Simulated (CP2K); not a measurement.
In3Cu under changes of volume

One of the cells (22.521 Å³/atom); the others are scaled copies at fixed shape and fractional positions:

```
In Cu
1.0
     4.48277    0.00000    0.00000
     0.00000    4.48277    0.00000
     0.00000    0.00000    4.48277
In Cu
3 1
Cartesian
  2.2414 2.2414 0.0000
  2.2414 0.0000 2.2414
  0.0000 2.2414 2.2414
  0.0000 0.0000 0.0000
```

The cell comes from a database or a generator and needn't be the stable form of this composition.

| Item | Value |
| --- | --- |
| Program | CP2K 2026.2 |
| Functional | PBE |
| Potentials or basis | POTENTIAL_UZH In GTH-PBE-q13, Cu GTH-PBE-q11; TZVP-MOLOPT-PBE-GTH basis |
| Density cutoff | 6123 eV |
| k mesh | 6 × 6 × 6 |
| Occupations | fermi-dirac, width 0.05 eV |
| Spin | no spin polarisation |

| volume (Å³/atom) | energy over the lowest point (meV/atom) | pressure (GPa) |
| --- | --- | --- |
| 21.169 | 23.41 | 4.6 |
| 21.620 | 12.41 | 3.2 |
| 22.070 | 5.06 | 2.0 |
| 22.521 | 1.05 | 0.9 |
| 22.971 | 0.00 | -0.1 |
| 23.421 | 1.55 | -0.9 |
| 23.872 | ? | ? |

Q: What does the run at 23.872 Å³/atom give?

A: Energy over the lowest point 5.38 meV/atom; pressure -1.7 GPa.

Worked out: A Birch-Murnaghan fit of order 3 (a polynomial in V^(-2/3)) to the other rows has its minimum at 22.92 Å³/atom with B0 = V·E''(V) = 48 GPa and B' = 4.6. It gives 5.50 meV/atom at 23.872 Å³/atom, against the run's 5.38, and -dE/dV = -1.8 GPa, against -1.7.

Energies are extrapolated to zero smearing.

Caveats: the basis of atomic orbitals isn't converged, which shifts pressures, moduli and gaps.

Run times: 7 timed runs behind this (PBE single point; inputs of 4 atoms) took 59 to 96 s of wall time each (median 73 s), on 3 MPI ranks of Arm Neoverse V2. Launch command: `OMP_NUM_THREADS=1 mpirun -n 3 cp2k.psmp -i in3cu_eos.inp -o in3cu_eos.out`. The hosts were shared with other jobs, which can slow a run.
